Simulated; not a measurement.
# LiNbO3: a trial structure relaxed

Where does LiNbO3 go from the start given, structure listed in a database for this formula (R-3, No. 148)?

Computed with an electronic-structure code (DFT PBE, scalar-relativistic, plane waves, PAW, unless a step's input says otherwise).

## Step 1: The starting structure

It takes space group R-3 (No. 148, trigonal). Conventional cell: a = 5.285 Å, b = 5.285 Å, c = 14.538 Å, α = 90.00°, β = 90.00°, γ = 120.00°. Li (site symmetry 3) has 6 O at 2.14 to 2.35 Å as nearest neighbours. Nb (site symmetry 3) has 6 O at 1.92 to 2.17 Å as nearest neighbours. O (site symmetry 1) has 2 Nb at 1.92 to 2.17 Å and 2 Li at 2.14 to 2.35 Å as nearest neighbours.

Coordinates:

```cif
data_structure
_symmetry_space_group_name_H-M 'P 1'
_symmetry_Int_Tables_number 1
_cell_length_a 5.7265
_cell_length_b 5.7265
_cell_length_c 5.7265
_cell_angle_alpha 54.959
_cell_angle_beta 54.959
_cell_angle_gamma 54.959
_cell_volume 117.21
loop_
_atom_site_label
_atom_site_type_symbol
_atom_site_fract_x
_atom_site_fract_y
_atom_site_fract_z
_atom_site_occupancy
Li1 Li 0.63781 0.63781 0.63781 1
Li2 Li 0.36219 0.36219 0.36219 1
Nb1 Nb 0.85561 0.85561 0.85561 1
Nb2 Nb 0.14439 0.14439 0.14439 1
O1 O 0.04584 0.43785 0.78392 1
O2 O 0.78392 0.04584 0.43785 1
O3 O 0.43785 0.78392 0.04584 1
O4 O 0.95416 0.56215 0.21608 1
O5 O 0.21608 0.95416 0.56215 1
O6 O 0.56215 0.21608 0.95416 1
```

## Step 2: Quick check of gap, pressure and forces

Input file input.yaml:

```yaml
crystal:
  lattice:
    - [2.6424238481, 1.52560412, 4.8459605984]
    - [-2.6424238481, 1.52560412, 4.8459605984]
    - [0.0, -3.05120824, 4.8459605984]
  atoms:
    - { symbol: Li, position: [0.63781, 0.63781, 0.63781] }
    - { symbol: Li, position: [0.36219, 0.36219, 0.36219] }
    - { symbol: Nb, position: [0.855609, 0.855609, 0.855609] }
    - { symbol: Nb, position: [0.144391, 0.144391, 0.144391] }
    - { symbol: O, position: [0.045837, 0.437851, 0.783916] }
    - { symbol: O, position: [0.783916, 0.045837, 0.437851] }
    - { symbol: O, position: [0.437851, 0.783916, 0.045837] }
    - { symbol: O, position: [0.954163, 0.562149, 0.216084] }
    - { symbol: O, position: [0.216084, 0.954163, 0.562149] }
    - { symbol: O, position: [0.562149, 0.216084, 0.954163] }
basis:
  ecutwfc: 420
kpoints:
  mp_grid: { grid: [6, 6, 6] }
hamiltonian:
  xc: pbe
scf:
  occupations: { method: gaussian, width: 0.1 }
  lower_state_search: "off"
output:
  forces: true
  stress: true
  eigenvalues: true
```

Command:

```console
> dft run input.yaml --threads 1 --pin off --max-ram 2560MiB --backend cpu --events-out ev --progress --plain --runs-dir out
```

Output:

```text
[... 36 lines left out ...]
SCF 1 converged in 7 iterations: F = -12929.237734 eV  dr2 = 1.18e-8
SCF converged after 7 iterations
Free energy (F): -12929.237734 eV
Harris-Foulkes:  -12929.237734 eV  (|F-HF|=2.04e-8)
Internal energy: -12929.237734 eV  (E = F + TS)
E sigma→0 (E₀):  -12929.237734 eV
Fermi energy:    7.775797 eV
--- Per-component energies (eV) ---
  E_band       = -605.438900
  E_kinetic    = 1876.570303
  E_local      = -4814.925623  (includes V_loc(G=0)·N_el)
  E_nonlocal   = 449.869813
  E_hartree    = 1675.281327
  E_xc         = -815.604419
  E_vxc        = -1018.403227  (∫ρ·V_xc dr)
  E_paw        = -7132.579273  (= ΣΔE_a)
  E_vpaw       = -449.126294  (= ΣTr[D̂ρ^β])
  E_aug_tail   = 0.014525  (compensation charges beyond the density's cutoff)
  E_ewald      = -4167.864388
  E_smearing   = -0.000000  (= −TS)
  E_closure    = -0.000000  (closes the sum)
  Σ components = -12929.237734   (vs F -12929.237734, Δ=0.00e0)
--- Forces (eV/Å), atoms counted from 1 ---
  atom   1  Li     0.00000000    -0.00000000     0.08944670
  atom   2  Li    -0.00000000     0.00000000    -0.08944670
  atom   3  Nb    -0.00000000    -0.00000000     0.18515127
  atom   4  Nb     0.00000000     0.00000000    -0.18515127
  atom   5  O      0.14876136    -0.42288713     0.43330728
  atom   6  O      0.29185032     0.34027469     0.43330728
  atom   7  O     -0.44061168     0.08261244     0.43330728
  atom   8  O     -0.14876136     0.42288713    -0.43330728
  atom   9  O     -0.29185032    -0.34027469    -0.43330728
  atom  10  O      0.44061168    -0.08261244    -0.43330728
  max |Σ_I F_I| component: 5.55e-17 eV/Å
--- Stress (GPa, compression-positive) ---
       -5.446323      -0.000000      -0.000000
        0.000000      -5.446323      -0.000000
       -0.000000       0.000000      -4.118181
  P = ⅓ Tr σ = -5.0036 GPa (-50.036 kbar)
--- Band table (eV; the first three rows and the last of 40) ---
  k-point 0: bands = ["-48.2554", "-48.1864", "-36.7870", "-36.7800", "-24.6441", "-24.6441", "-24.3941", "-24.2537", "-24.2473", "-24.2473", "-10.7974", "-9.9026", "-9.9026", "-9.4658", "-9.4658", "-9.4568", "1.9715", "2.6917", "2.6917", "2.7449", "2.7449", "3.0761", "3.1659", "3.1659", "4.1010", "4.3091", "4.3091", "4.7083", "5.3877", "5.4258", "5.4258", "5.5666", "5.6748", "5.6748", "10.1122", "10.3511", "10.5003", "10.5003", "10.7367", "10.7367"]
  k-point 1: bands = ["-48.2513", "-48.1905", "-36.7866", "-36.7804", "-24.6541", "-24.6309", "-24.3805", "-24.3016", "-24.2419", "-24.2231", "-10.7132", "-9.9552", "-9.9143", "-9.5513", "-9.4929", "-9.3581", "2.0634", "2.3254", "2.4077", "2.6310", "2.9293", "3.2131", "3.2537", "3.4565", "3.7518", "4.3503", "4.7311", "4.9600", "5.1138", "5.2219", "5.4823", "5.5938", "5.6215", "5.7174", "10.0374", "10.1672", "10.5041", "10.6418", "10.7296", "10.7857"]
  k-point 2: bands = ["-48.2409", "-48.2010", "-36.7856", "-36.7815", "-24.6725", "-24.5975", "-24.3653", "-24.3475", "-24.2412", "-24.2105", "-10.4995", "-10.0691", "-9.9358", "-9.6563", "-9.5359", "-9.2774", "2.0024", "2.1460", "2.3004", "2.5491", "2.6486", "3.2997", "3.5689", "3.7412", "3.8218", "4.2103", "4.6988", "5.0034", "5.1983", "5.3206", "5.4007", "5.5805", "5.6464", "5.7293", "9.8705", "9.8867", "10.4456", "10.5892", "10.8900", "10.9846"]
  k-point 39: bands = ["-48.2552", "-48.1866", "-36.7869", "-36.7801", "-24.6454", "-24.6454", "-24.4023", "-24.2472", "-24.2464", "-24.2464", "-10.6035", "-9.8891", "-9.8891", "-9.6853", "-9.4728", "-9.4728", "2.4380", "2.4380", "2.8045", "2.8166", "2.8969", "2.8969", "3.4119", "3.4119", "4.0468", "4.0695", "4.0695", "4.1362", "5.0772", "5.4894", "5.5604", "5.5604", "5.5987", "5.5987", "10.0387", "10.4979", "10.4979", "10.6023", "10.7708", "10.7708"]
```

Wall time 10 s (1 thread of Intel Xeon Platinum 8259CL at 2.50GHz (Skylake/Cascade Lake), shared host); peak memory 0.51 GiB.

Read-out: pressure -5.0 GPa, largest force 0.62 eV/Å, gap on this mesh 3.82 eV. 

(Part 1 of 3 ends here.)
